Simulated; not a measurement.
**TiO: tests of the settings**

This session on TiO sets out to see how the mixing step moves the results.

Computed with an electronic-structure code (DFT PBEsol, scalar-relativistic, plane waves, PAW, unless a step's input says otherwise).

3 further runs of the same task are left out: 1 for a known fault of the program, 1 that didn't finish, 1 set aside as unsound or not needed. Runs told in other sessions of the task aren't counted.

### 1 Starting point

Symmetry: P-62m, No. 189, hexagonal system. Conventional cell: a = 4.989 Å, b = 4.989 Å, c = 2.873 Å, α = 90.00°, β = 90.00°, γ = 120.00°. Ti (site symmetry -6) has 6 O at 2.10 Å in its first shell of neighbours. Ti (site symmetry -62m) is surrounded by 3 O at 1.97 Å. O (site symmetry m2m) has 5 Ti at 1.97 to 2.10 Å in its first shell of neighbours.

Structure file:

```
CELL_PARAMETERS angstrom
4.98909 0.00000 0.00000
-2.49454 4.32068 0.00000
0.00000 0.00000 2.87331
ATOMIC_POSITIONS crystal
Ti 0.66667 0.33333 0.50000
Ti 0.33333 0.66667 0.50000
Ti 0.00000 0.00000 0.00000
O 0.60556 0.60556 0.00000
O 0.39444 0.00000 0.00000
O 0.00000 0.39444 0.00000
```

The structure comes from the Materials Project (structure only); it is used as listed.

### 2 The base input

Input file input.yaml:

```yaml
crystal:
  lattice:
    - [4.989087772, 0.0, 0.0]
    - [-2.494543886, 4.3206767523, 0.0]
    - [0.0, 0.0, 2.87331344]
  atoms:
    - { symbol: Ti, position: [0.66666667, 0.33333333, 0.5] }
    - { symbol: Ti, position: [0.33333333, 0.66666667, 0.5] }
    - { symbol: Ti, position: [0.0, 0.0, 0.0] }
    - { symbol: O, position: [0.60555924, 0.60555924, 0.0] }
    - { symbol: O, position: [0.39444076, 0.0, 0.0] }
    - { symbol: O, position: [0.0, 0.39444076, 0.0] }
basis:
  ecutwfc: 420
kpoints:
  mp_grid: { grid: [12, 12, 12] }
hamiltonian:
  xc: pbesol
scf:
  occupations: { method: gaussian, width: 0.1 }
output:
  forces: true
  stress: true
  eigenvalues: true
  populations: true
```

It was run beforehand and gave: -1518.8002 eV/atom at zero smearing, pressure -5.76 GPa, largest force 0.030 eV/Å, no gap on the mesh, in 7 SCF cycles and 28 s.

### 3 Mixing step set to 0.02

Edit input.yaml of step 2 so:

```diff
@@ -6,4 +6,4 @@
   atoms:
-    - { symbol: Ti, position: [0.66666667, 0.33333333, 0.5] }
-    - { symbol: Ti, position: [0.33333333, 0.66666667, 0.5] }
+    - { symbol: Ti, position: [0.6666666667, 0.3333333333, 0.5] }
+    - { symbol: Ti, position: [0.3333333333, 0.6666666667, 0.5] }
     - { symbol: Ti, position: [0.0, 0.0, 0.0] }
@@ -20,2 +20,6 @@
   occupations: { method: gaussian, width: 0.1 }
+  mixing: { beta: 0.02 }
+  max_iter: 120
+  lower_state_search: "off"
+  initial_density: { chi_scale: 0, normalization: atom }
 output:
@@ -24,2 +28 @@
   eigenvalues: true
-  populations: true
```

On the command line:

```sh
$ dft run input.yaml --threads 1 --pin off --max-ram 2560MiB --backend cpu --events-out ev --progress --plain --runs-dir out
```

Output:

```text
Warning: RAYON_NUM_THREADS=1 ignored (pool sized by the plan → 1); use --threads N
Engine: dft, x86_64-unknown-linux-gnu
Pseudopotentials: kind: paw
Pseudopotential: Ti, paw, valence charge 12, recommended cutoff 420 eV (normal), Ti.paw
Pseudopotential: O, paw, valence charge 6, recommended cutoff 420 eV (normal), O.paw
Functional definition: PBEsol
  exchange = pbesol_x
  correlation = pbesol_c
Crystal: 6 atoms, lattice volume = 61.938 Å³
Basis set: ecut = 420 eV, 1251 PW (Γ), exchange–correlation on 72×72×40 points (8 copies of the dense FFT grid, shifted against one another)
Bands: 33, of which v1, the nominal top of the filled ones, is band 27 counted from 1 (26 counted from 0)
Symmetry: 12 space group operations
Space group: P-62m (ITA 189), of the structure as read, at distance tolerance 4.0e-5 Å
k-points: 133 of 1728 (time reversal used)
Non-local potential: Ti, projectors of the file, l = 0: 3, l = 1: 2, l = 2: 3, l = 3: 1
Non-local potential: O, projectors of the file, l = 0: 2, l = 1: 2, l = 2: 1
PAW form: soft (Blöchl's): semilocal exchange-correlation on the pseudo side does not see the compensation charge
PAW frozen core: Ti, regenerated for the run's functional, and the local potential with it (the file was generated under x = pbe(κ = 0.804, μ = 0.2195149727645171), c = pbe(β = 0.06672455060314922))
PAW frozen core: O, regenerated for the run's functional, and the local potential with it (the file was generated under x = pbe(κ = 0.804, μ = 0.2195149727645171), c = pbe(β = 0.06672455060314922))
PAW one-centre angular grid: Ti, 590 points (default); XC on 64 Gauss nodes
PAW one-centre angular grid: O, 110 points (default); XC on 64 Gauss nodes
Initial density: superposition of atomic densities (neutral atoms: chi_scale 0, normalization atom)
Initial wavefunctions: pseudopotential atomic-orbital guess
Functional: x = pbesol(κ = 0.804, μ = 0.12345679012345678), c = pbesol(β = 0.046)
SCF iter   1: F=—  HF=-9116.669949 eV  |F-HF|=—  |Δ(HF+E_count)|=         —  Δρ=1.55e-1  dr2=1.57e1  ethr=3.10e-3  ⟨swp⟩=4.1  Hψ=17020  notcnv=0
preconditioner: auto → Kerker (q_TF=auto, 2.667 Å⁻¹)  [metal: Δε(μ)=0.017 eV  Ē_g=11.857 eV  σ=0.100 eV  W_gap=0.10  n_scr=26 (ndim 8)  ℏωp=25.8 eV  f_vac=0.000  D(μ)=0.56/eV (n_scr^D=0)]
SCF iter   2: F=—  HF=-9116.385262 eV  |F-HF|=—  |Δ(HF+E_count)|=   2.85e-1  Δρ=1.49e-1  dr2=1.46e1  ethr=3.10e-3  ⟨swp⟩=1.0  Hψ=5453  notcnv=0
SCF iter   3: F=—  HF=-9112.870150 eV  |F-HF|=—  |Δ(HF+E_count)|=    3.52e0  Δρ=3.96e-2  dr2=3.65e-1  ethr=3.10e-3  ⟨swp⟩=5.5  Hψ=11961  notcnv=0  defer=25
SCF iter   4: F=—  HF=-9112.815548 eV  |F-HF|=—  |Δ(HF+E_count)|=   5.46e-2  Δρ=1.61e-2  dr2=1.10e-1  ethr=6.75e-4  ⟨swp⟩=3.0  Hψ=8408  notcnv=0  defer=150
SCF iter   5: F=—  HF=-9112.831838 eV  |F-HF|=—  |Δ(HF+E_count)|=   1.63e-2  Δρ=1.67e-2  dr2=3.04e-1  ethr=2.04e-4  ⟨swp⟩=3.4  Hψ=8059  notcnv=0  defer=150  recentre
SCF iter   6: F=—  HF=-9112.802913 eV  |F-HF|=—  |Δ(HF+E_count)|=   2.89e-2  Δρ=3.14e-3  dr2=4.34e-3  ethr=2.04e-4  ⟨swp⟩=3.1  Hψ=6842  notcnv=0  defer=154
SCF iter   7: F=—  HF=-9112.803032 eV  |F-HF|=—  |Δ(HF+E_count)|=   1.18e-4  Δρ=1.17e-3  dr2=9.81e-4  ethr=8.03e-6  ⟨swp⟩=2.7  Hψ=7353  notcnv=0  defer=154
SCF iter   8: F=—  HF=-9112.802870 eV  |F-HF|=—  |Δ(HF+E_count)|=   1.62e-4  Δρ=3.16e-4  dr2=6.30e-5  ethr=1.82e-6  ⟨swp⟩=2.0  Hψ=5586  notcnv=0  defer=154
SCF iter   9: F=—  HF=-9112.802765 eV  |F-HF|=—  |Δ(HF+E_count)|=   1.05e-4  Δρ=1.27e-4  dr2=1.58e-5  ethr=1.17e-7  ⟨swp⟩=2.4  Hψ=6842  notcnv=0  defer=154
SCF iter  10: F=—  HF=-9112.802764 eV  |F-HF|=—  |Δ(HF+E_count)|=   1.74e-6  Δρ=2.60e-5  dr2=5.76e-7  ethr=2.93e-8  ⟨swp⟩=2.0  Hψ=5222  notcnv=0  defer=154
SCF iter  11: F=-9112.802763 eV  HF=-9112.802763 eV  |F-HF|=1.29e-8  |Δ(HF+E_count)|=   1.25e-7  Δρ=4.74e-6  dr2=1.72e-8  ethr=1.85e-10  ⟨swp⟩=10.6  Hψ=18721  notcnv=0
SCF 1 converged in 11 iterations: F = -9112.802763 eV  dr2 = 1.72e-8
SCF converged after 11 iterations
Free energy (F): -9112.802763 eV
Harris-Foulkes:  -9112.802763 eV  (|F-HF|=1.29e-8)
Internal energy: -9112.799073 eV  (E = F + TS)
E sigma→0 (E₀):  -9112.800918 eV
Entropy (-TS):   -0.003690 eV (-0.615 meV/atom)
Fermi energy:    15.917357 eV
--- Per-component energies (eV) ---
  E_band       = -368.435791
  E_kinetic    = 1349.680877
  E_local      = -3004.088466  (includes V_loc(G=0)·N_el)
  E_nonlocal   = 170.475783
  E_hartree    = 1191.769440
  E_xc         = -512.686204
  E_vxc        = -650.640682  (∫ρ·V_xc dr)
  E_paw        = -3524.124079  (= ΣΔE_a)
  E_vpaw       = -617.409555  (= ΣTr[D̂ρ^β])
  E_aug_tail   = 0.007630  (compensation charges beyond the density's cutoff)
  E_ewald      = -4784.358070
  E_core_change = 0.524017  (= ΣΔE_core)
  E_smearing   = -0.003690  (= −TS)
  E_closure    = 0.000000  (closes the sum)
  Σ components = -9112.802763   (vs F -9112.802763, Δ=0.00e0)
--- Forces (eV/Å), atoms counted from 1 ---
  atom   1  Ti     0.00000000     0.00000000     0.00000000
  atom   2  Ti     0.00000000     0.00000000     0.00000000
  atom   3  Ti    -0.00000000    -0.00000000     0.00000000
  atom   4  O      0.01482129     0.02567122     0.00000000
  atom   5  O     -0.02964257     0.00000000     0.00000000
  atom   6  O      0.01482129    -0.02567122     0.00000000
  max |Σ_I F_I| component: 8.33e-17 eV/Å
--- Stress (GPa, compression-positive) ---
       -5.101406      -0.000000       0.000000
        0.000000      -5.101406       0.000000
        0.000000       0.000000      -7.078914
  P = ⅓ Tr σ = -5.7606 GPa (-57.606 kbar)
--- Band table (eV; the first three rows and the last of 133) ---
  k-point 0: bands = ["-42.1530", "-42.0715", "-41.5964", "-18.7275", "-18.7275", "-18.4292", "-18.4292", "-18.4196", "-18.3280", "-18.1169", "-18.1169", "-17.5408", "-6.1092", "-4.5426", "-4.5426", "6.5715", "8.2566", "8.2566", "9.2025", "9.2025", "9.3393", "10.0294", "10.0294", "10.3573", "12.4694", "15.0586", "15.0648", "15.0648", "16.1854", "16.1854", "16.6682", "16.6682", "17.0732"]
  k-point 1: bands = ["-42.1489", "-42.0679", "-41.5934", "-18.7178", "-18.7178", "-18.4629", "-18.4216", "-18.4216", "-18.3610", "-18.1178", "-18.1178", "-17.5678", "-6.0366", "-4.5574", "-4.5574", "6.6924", "8.2027", "8.2027", "9.1479", "9.1479", "9.3787", "9.9713", "10.0017", "10.0017", "12.8567", "14.9556", "14.9556", "15.2201", "16.3500", "16.3500", "16.7361", "16.7361", "17.1266"]
  k-point 2: bands = ["-42.1378", "-42.0581", "-41.5854", "-18.6912", "-18.6912", "-18.5797", "-18.4504", "-18.4002", "-18.4002", "-18.1208", "-18.1208", "-17.6411", "-5.8368", "-4.5985", "-4.5985", "7.0276", "8.0529", "8.0529", "8.9981", "8.9981", "9.0880", "9.6046", "9.9485", "9.9485", "13.6627", "14.7550", "14.7550", "15.6885", "16.6147", "16.6147", "16.8369", "16.8369", "17.2776"]
  k-point 132: bands = ["-42.0549", "-42.0549", "-41.5521", "-18.9425", "-18.9425", "-18.6292", "-18.4348", "-18.4348", "-18.2504", "-18.1384", "-18.1384", "-17.9188", "-4.9618", "-4.7501", "-4.7501", "7.5100", "7.5100", "7.8519", "7.8519", "8.1598", "8.3285", "8.9687", "10.2048", "10.2048", "14.4372", "14.4372", "14.4498", "17.1506", "17.1506", "17.2817", "17.2817", "17.3502", "17.5216"]
```

It took 34 s on 1 thread of Intel Xeon at 2.70GHz, shared host; peak memory 0.47 GiB.

Read-out: -1518.8002 eV/atom at zero smearing, pressure -5.76 GPa, largest force 0.030 eV/Å and no gap on the mesh.

### 4 Mixing step: 0.4

Edit input.yaml of step 3 so:

```diff
@@ -20,3 +20,3 @@
   occupations: { method: gaussian, width: 0.1 }
-  mixing: { beta: 0.02 }
+  mixing: { beta: 0.4 }
   max_iter: 120
```

On the command line:

```sh
$ dft run input.yaml --threads 1 --pin off --max-ram 2560MiB --backend cpu --events-out ev --progress --plain --runs-dir out
```

Output:

```text
Warning: RAYON_NUM_THREADS=1 ignored (pool sized by the plan → 1); use --threads N
[... 7 set-up lines as earlier in the session ...]
Crystal: 6 atoms, lattice volume = 61.938 Å³
Basis set: ecut = 420 eV, 1251 PW (Γ), exchange–correlation on 72×72×40 points (8 copies of the dense FFT grid, shifted against one another)
Bands: 33, of which v1, the nominal top of the filled ones, is band 27 counted from 1 (26 counted from 0)
[... 2 set-up lines as earlier in the session ...]
k-points: 133 of 1728 (time reversal used)
[... 10 set-up lines as earlier in the session ...]
SCF iter   1: F=—  HF=-9116.669949 eV  |F-HF|=—  |Δ(HF+E_count)|=         —  Δρ=1.55e-1  dr2=1.57e1  ethr=3.10e-3  ⟨swp⟩=4.1  Hψ=17020  notcnv=0
preconditioner: auto → Kerker (q_TF=auto, 2.667 Å⁻¹)  [metal: Δε(μ)=0.017 eV  Ē_g=11.857 eV  σ=0.100 eV  W_gap=0.10  n_scr=26 (ndim 8)  ℏωp=25.8 eV  f_vac=0.000  D(μ)=0.56/eV (n_scr^D=0)]
SCF iter   2: F=—  HF=-9113.085757 eV  |F-HF|=—  |Δ(HF+E_count)|=    3.58e0  Δρ=4.72e-2  dr2=1.29e0  ethr=3.10e-3  ⟨swp⟩=3.0  Hψ=11265  notcnv=0  defer=188
SCF iter   3: F=—  HF=-9112.835320 eV  |F-HF|=—  |Δ(HF+E_count)|=   2.50e-1  Δρ=2.72e-2  dr2=2.12e-1  ethr=2.39e-3  ⟨swp⟩=2.4  Hψ=6350  notcnv=0  defer=155
SCF iter   4: F=—  HF=-9112.820718 eV  |F-HF|=—  |Δ(HF+E_count)|=   1.46e-2  Δρ=1.48e-2  dr2=1.99e-1  ethr=3.92e-4  ⟨swp⟩=3.9  Hψ=8078  notcnv=0  defer=155
SCF iter   5: F=—  HF=-9112.803358 eV  |F-HF|=—  |Δ(HF+E_count)|=   1.74e-2  Δρ=2.65e-3  dr2=4.17e-3  ethr=3.69e-4  ⟨swp⟩=2.9  Hψ=5782  notcnv=0  defer=155
SCF iter   6: F=—  HF=-9112.803064 eV  |F-HF|=—  |Δ(HF+E_count)|=   2.94e-4  Δρ=1.23e-3  dr2=1.34e-3  ethr=7.72e-6  ⟨swp⟩=2.1  Hψ=6612  notcnv=0  defer=151
SCF iter   7: F=—  HF=-9112.802862 eV  |F-HF|=—  |Δ(HF+E_count)|=   2.01e-4  Δρ=2.51e-4  dr2=4.83e-5  ethr=2.48e-6  ⟨swp⟩=2.0  Hψ=5650  notcnv=0  defer=151
SCF iter   8: F=—  HF=-9112.802764 eV  |F-HF|=—  |Δ(HF+E_count)|=   9.78e-5  Δρ=9.75e-5  dr2=6.37e-6  ethr=8.95e-8  ⟨swp⟩=2.1  Hψ=5999  notcnv=0  defer=151
SCF iter   9: F=—  HF=-9112.802764 eV  |F-HF|=—  |Δ(HF+E_count)|=   9.54e-7  Δρ=1.59e-5  dr2=2.17e-7  ethr=1.18e-8  ⟨swp⟩=2.0  Hψ=5779  notcnv=0  defer=151
SCF iter  10: F=-9112.802763 eV  HF=-9112.802763 eV  |F-HF|=6.29e-9  |Δ(HF+E_count)|=   3.18e-8  Δρ=3.65e-6  dr2=1.19e-8  ethr=1.85e-10  ⟨swp⟩=10.2  Hψ=17900  notcnv=0
SCF 1 converged in 10 iterations: F = -9112.802763 eV  dr2 = 1.19e-8
SCF converged after 10 iterations
Free energy (F): -9112.802763 eV
Harris-Foulkes:  -9112.802763 eV  (|F-HF|=6.29e-9)
Internal energy: -9112.799073 eV  (E = F + TS)
E sigma→0 (E₀):  -9112.800918 eV
Entropy (-TS):   -0.003690 eV (-0.615 meV/atom)
Fermi energy:    15.917360 eV
--- Per-component energies (eV) ---
  E_band       = -368.435903
  E_kinetic    = 1349.681146
  E_local      = -3004.088344  (includes V_loc(G=0)·N_el)
  E_nonlocal   = 170.475760
  E_hartree    = 1191.769098
  E_xc         = -512.686302
  E_vxc        = -650.640807  (∫ρ·V_xc dr)
  E_paw        = -3524.124009  (= ΣΔE_a)
  E_vpaw       = -617.409587  (= ΣTr[D̂ρ^β])
  E_aug_tail   = 0.007630  (compensation charges beyond the density's cutoff)
  E_ewald      = -4784.358070
  E_core_change = 0.524017  (= ΣΔE_core)
  E_smearing   = -0.003690  (= −TS)
  E_closure    = -0.000000  (closes the sum)
  Σ components = -9112.802763   (vs F -9112.802763, Δ=0.00e0)
--- Forces (eV/Å), atoms counted from 1 ---
  atom   1  Ti    -0.00000000     0.00000000     0.00000000
  atom   2  Ti     0.00000000    -0.00000000     0.00000000
  atom   3  Ti    -0.00000000    -0.00000000     0.00000000
  atom   4  O      0.01481927     0.02566773     0.00000000
  atom   5  O     -0.02963854     0.00000000     0.00000000
  atom   6  O      0.01481927    -0.02566773     0.00000000
  max |Σ_I F_I| component: 5.55e-17 eV/Å
--- Stress (GPa, compression-positive) ---
       -5.101425      -0.000000       0.000000
        0.000000      -5.101425       0.000000
        0.000000       0.000000      -7.078819
  P = ⅓ Tr σ = -5.7606 GPa (-57.606 kbar)
--- Band table (eV; the first three rows and the last of 133) ---
  k-point 0: bands = ["-42.1530", "-42.0715", "-41.5964", "-18.7275", "-18.7275", "-18.4292", "-18.4292", "-18.4195", "-18.3280", "-18.1169", "-18.1169", "-17.5408", "-6.1093", "-4.5426", "-4.5426", "6.5714", "8.2566", "8.2566", "9.2024", "9.2024", "9.3393", "10.0293", "10.0293", "10.3573", "12.4694", "15.0586", "15.0648", "15.0648", "16.1854", "16.1854", "16.6682", "16.6682", "17.0732"]
  k-point 1: bands = ["-42.1489", "-42.0679", "-41.5934", "-18.7178", "-18.7178", "-18.4629", "-18.4216", "-18.4216", "-18.3610", "-18.1178", "-18.1178", "-17.5678", "-6.0366", "-4.5574", "-4.5574", "6.6924", "8.2027", "8.2027", "9.1479", "9.1479", "9.3787", "9.9713", "10.0017", "10.0017", "12.8567", "14.9556", "14.9556", "15.2201", "16.3500", "16.3500", "16.7361", "16.7361", "17.1266"]
  k-point 2: bands = ["-42.1378", "-42.0581", "-41.5853", "-18.6912", "-18.6912", "-18.5797", "-18.4504", "-18.4002", "-18.4002", "-18.1208", "-18.1208", "-17.6411", "-5.8368", "-4.5985", "-4.5985", "7.0276", "8.0529", "8.0529", "8.9980", "8.9980", "9.0880", "9.6046", "9.9485", "9.9485", "13.6627", "14.7550", "14.7550", "15.6885", "16.6147", "16.6147", "16.8369", "16.8369", "17.2776"]
  k-point 132: bands = ["-42.0548", "-42.0548", "-41.5521", "-18.9424", "-18.9424", "-18.6292", "-18.4348", "-18.4348", "-18.2504", "-18.1384", "-18.1384", "-17.9188", "-4.9618", "-4.7502", "-4.7502", "7.5100", "7.5100", "7.8519", "7.8519", "8.1598", "8.3285", "8.9687", "10.2047", "10.2047", "14.4372", "14.4372", "14.4498", "17.1506", "17.1506", "17.2817", "17.2817", "17.3502", "17.5216"]
```

It took 29 s on 1 thread of Intel Xeon at 2.70GHz, shared host; peak memory 0.47 GiB.

Result: -1518.8002 eV/atom at zero smearing, pressure -5.76 GPa, largest force 0.030 eV/Å and no gap on the mesh.

(Part 1 of 2 ends here.)
